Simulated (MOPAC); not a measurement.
# PM7 run of InI3 (indium triiodide)

Aim: the adiabatic ionisation energy of InI3 (indium triiodide) at PM7, from 2 runs. 

The results are computed with MOPAC 23.2.5.

1 further run of the same task is left out (set aside as unsound or not needed).

**Experimental background.**

From CRC Handbook of Chemistry and Physics, for the gas at 298.15 K: heat of formation -28.8 kcal/mol.

The results are compared with them further down.

**1. The molecule**

The species is InI3 (4 atoms), meant as a singlet with charge 0. SMILES: `[I][In]([I])[I]`. All atoms were displaced at random from a relaxed shape. The run starts from this shape.

Bond lengths: I1–In2 2.724 Å, In2–I3 2.719 Å, In2–I4 2.683 Å. Angles: I1–In2–I3 120.4°, I1–In2–I4 119.3°, I3–In2–I4 120.3°.

**2. A geometry optimisation at PM7**

Input file mol.mop:

```
PM7 DISP SINGLET MULLIK GRADIENTS GNORM=0.01 CYCLES=300 AUX(PRECISION=6) T=10M THREADS=1
I3In

I     -0.258362 +1     0.422798 +1     2.668116 +1
In    -0.011291 +1    -0.010470 +1    -0.009707 +1
I      1.303947 +1    -2.203814 +1    -0.932044 +1
I     -1.033878 +1     1.776874 +1    -1.730143 +1
```

The run is started by

```console
$ mopac mol.mop
```

mol.out:

```text
MOPAC v23.2.5
PM7 CALCULATION RESULTS
[...]
 *  GNORM      - EXIT WHEN GRADIENT NORM DROPS BELOW 0.010
[...]
           Empirical Formula: I3 In  =     4 atoms
      MOLECULAR POINT GROUP   :   Cs
[...]
 CYCLE:     1 TIME:   0.445 TIME LEFT:  9.99M  GRAD.:    15.109 HEAT: -21.72648
[...]
 CYCLE:    29 TIME:   0.000 TIME LEFT:  9.98M  GRAD.:     0.010 HEAT: -21.98019
[...]
     SCF FIELD WAS ACHIEVED
[...]
                              SUM =        -21.98019 KCAL/MOL = FINAL HEAT OF FORMATION
          TOTAL ENERGY            =       -728.04730 EV
          ELECTRONIC ENERGY       =      -1442.04363 EV
          CORE-CORE REPULSION     =        713.99633 EV
          COSMO AREA              =        178.69 SQUARE ANGSTROMS
          COSMO VOLUME            =        178.75 CUBIC ANGSTROMS
          GRADIENT NORM           =          0.00950          =       0.00475 PER ATOM
          IONIZATION POTENTIAL    =          9.819151 EV
          HOMO LUMO ENERGIES (EV) =         -9.819 -2.273
          NO. OF FILLED LEVELS    =         12
          MOLECULAR WEIGHT        =        495.5335         POINT GROUP:  D3h
[...]
                             CARTESIAN COORDINATES
   1    I       -0.252620644     0.400330439     2.648324622
   2   In        0.006165846     0.000186906    -0.000664100
   3    I        1.285413550    -2.185267460    -0.912536704
   4    I       -1.037690798     1.770658209    -1.738460493
           Empirical Formula: I3 In  =     4 atoms
      MOLECULAR POINT GROUP   :   D3h
[...]
              NET ATOMIC CHARGES AND DIPOLE CONTRIBUTIONS
  ATOM NO.   TYPE          CHARGE      No. of ELECS.   s-Pop       p-Pop       d-Pop
    1          I          -0.258238        7.2582     1.87940     5.37659     0.00225
    2         In           0.774644        2.2254     0.50878     1.71658
    3          I          -0.258184        7.2582     1.87940     5.37654     0.00225
    4          I          -0.258222        7.2582     1.87939     5.37658     0.00225
 DIPOLE           X         Y         Z       TOTAL
 POINT-CHG.     0.029     0.018     0.000     0.034
 HYBRID         0.022     0.013     0.000     0.026
 SUM            0.051     0.031     0.001     0.060
[...]
 * JOB ENDED NORMALLY *
[...]
```

Wall time 0.97 s (1 thread of Intel Xeon Platinum 8375C at 2.90GHz (Ice Lake), shared host).

Step by step:

```csv
step,energy from the first frame kept (eV),largest force (eV/Å)
0,0.0000,0.4272
2,-0.0104,0.1054
4,-0.0107,0.0131
6,-0.0109,0.0365
8,-0.0110,0.0025
10,-0.0110,0.0018
12,-0.0110,0.0031
14,-0.0110,0.0035
16,-0.0110,0.0018
18,-0.0110,0.0020
20,-0.0110,0.0035
22,-0.0110,0.0005
24,-0.0110,0.0003
26,-0.0110,0.0004
28,-0.0110,0.0003
```

After the run. Bond lengths: I1–In2 2.692 Å, In2–I3 2.692 Å, In2–I4 2.691 Å. Angles: I1–In2–I3 120.0°, I1–In2–I4 120.0°, I3–In2–I4 120.0°.

**3. The doublet cation: a structure relaxation at PM7**

Input file i3in.mop:

```
PM7 CHARGE=1 DOUBLET GNORM=0.05 CYCLES=300 DISP THREADS=1 AUX(PRECISION=6)
I3In, PM7

I     -0.252621 +1     0.400330 +1     2.648325 +1
In     0.006166 +1     0.000187 +1    -0.000664 +1
I      1.285414 +1    -2.185267 +1    -0.912537 +1
I     -1.037691 +1     1.770658 +1    -1.738460 +1
```

The run is started by

```console
$ mopac i3in.mop
```

i3in.out:

```text
MOPAC v23.2.5
PM7 CALCULATION RESULTS
[...]
 *  GNORM      - EXIT WHEN GRADIENT NORM DROPS BELOW 0.050
[...]
           Empirical Formula: I3 In  =     4 atoms
      MOLECULAR POINT GROUP   :   D3h
[...]
 CYCLE:     1 TIME:   0.133 TIME LEFT:  2.00D  GRAD.:    48.000 HEAT:  199.3133
[...]
 CYCLE:    36 TIME:   0.008 TIME LEFT:  2.00D  GRAD.:     0.048 HEAT:  194.7700
[...]
     SCF FIELD WAS ACHIEVED
[...]
                              SUM =        194.76995 KCAL/MOL = FINAL HEAT OF FORMATION
          TOTAL ENERGY            =       -718.66468 EV
          ELECTRONIC ENERGY       =      -1450.60195 EV
          CORE-CORE REPULSION     =        731.93728 EV
          COSMO AREA              =        175.83 SQUARE ANGSTROMS
          COSMO VOLUME            =        181.53 CUBIC ANGSTROMS
          GRADIENT NORM           =          0.04797          =       0.02399 PER ATOM
          IONIZATION POTENTIAL    =         12.820217 EV
          ALPHA SOMO LUMO (EV)    =        -12.820 -5.717
          BETA  SOMO LUMO (EV)    =        -12.823 -8.923
          NO. OF ALPHA ELECTRONS  =         12
          NO. OF BETA  ELECTRONS  =         11
          MOLECULAR WEIGHT        =        495.5335         POINT GROUP:  C3
[...]
                             CARTESIAN COORDINATES
   1    I       -0.453753368     0.253264180     2.498039080
   2   In        0.721212272     0.398649015    -0.069154773
   3    I        0.963800942    -2.185135334    -0.833559849
   4    I       -1.195095111     1.538576466    -1.602003044
           Empirical Formula: I3 In  =     4 atoms
      MOLECULAR POINT GROUP   :   C3
[...]
              NET ATOMIC CHARGES AND DIPOLE CONTRIBUTIONS
  ATOM NO.   TYPE          CHARGE      No. of ELECS.   s-Pop       p-Pop       d-Pop
    1          I           0.520382        6.4796     1.92242     4.55448     0.00272
    2         In           0.726056        2.2739     0.36250     1.91145
    3          I          -0.123666        7.1237     1.89288     5.22810     0.00269
    4          I          -0.122772        7.1228     1.89306     5.22702     0.00269
 DIPOLE           X         Y         Z       TOTAL
 POINT-CHG.     1.553     2.454     7.443     7.989
 HYBRID         2.450     1.492     0.354     2.891
 SUM            4.004     3.946     7.797     9.612
[...]
                    (S**2)  =    0.752947
[...]
 * JOB ENDED NORMALLY *
[...]
```

It took 3.9 s on 1 thread of Intel Xeon Platinum 8375C at 2.90GHz (Ice Lake), shared host.

The path in brief:

```csv
step,energy from the first frame kept (eV),largest force (eV/Å)
0,0.0000,1.5386
2,-0.0917,0.1113
4,-0.0931,0.0359
6,-0.0932,0.0161
8,-0.0933,0.0079
10,-0.0933,0.0043
12,-0.0933,0.0040
14,-0.0934,0.0094
16,-0.0943,0.0239
18,-0.1077,0.0871
20,-0.1354,0.2171
22,-0.1471,0.1610
24,-0.1736,0.1532
26,-0.1879,0.1236
28,-0.1941,0.1131
30,-0.1962,0.0464
32,-0.1970,0.0095
34,-0.1970,0.0034
35,-0.1970,0.0013
```

After the run. Bond lengths: I1–In2 2.827 Å, In2–I3 2.705 Å, In2–I4 2.706 Å. Angles: I1–In2–I3 104.2°, I1–In2–I4 104.0°, I3–In2–I4 107.8°.

**4. What came out**

Level: PM7.

| quantity | value |
| --- | --- |
| run 1, PM7: total energy at the end | -26.75524 Eh |
| run 1, PM7: dipole moment | 0.06 D |
| run 1, PM7: HOMO energy | -9.82 eV |
| run 1, PM7: LUMO energy | -2.27 eV |
| run 1, PM7: HOMO–LUMO gap | 7.55 eV |
| run 1, PM7: dispersion energy | -6.02 kJ/mol |
| run 1, PM7: heat of formation | -22.0 kcal/mol |
| doublet cation: total energy at the end | -26.41044 Eh |
| doublet cation: HOMO energy (over α and β) | -12.82 eV |
| doublet cation: LUMO energy (over α and β) | -8.92 eV |
| doublet cation: dispersion energy | -4.43 kJ/mol |
| doublet cation: heat of formation | 194.8 kcal/mol |
| doublet cation: ⟨S²⟩ | 0.753 |
| adiabatic ionisation energy (to the doublet cation, no zero-point term) | 9.399 eV |

**Reading.** The adiabatic ionisation energy (to the doublet cation, no zero-point term) is 9.40 eV (907 kJ/mol). The optimisation (run 1, PM7) took 28 steps and changed the energy by -0.011 eV. Mulliken charges (run 1, PM7) run from -0.26 on I1 to +0.79 on In2. The measured heat of formation at 298 K is -28.8 kcal/mol (CRC Handbook of Chemistry and Physics); the method is off by +6.8 kcal/mol. The optimisation (doublet cation) took 35 steps and changed the energy by -0.197 eV.
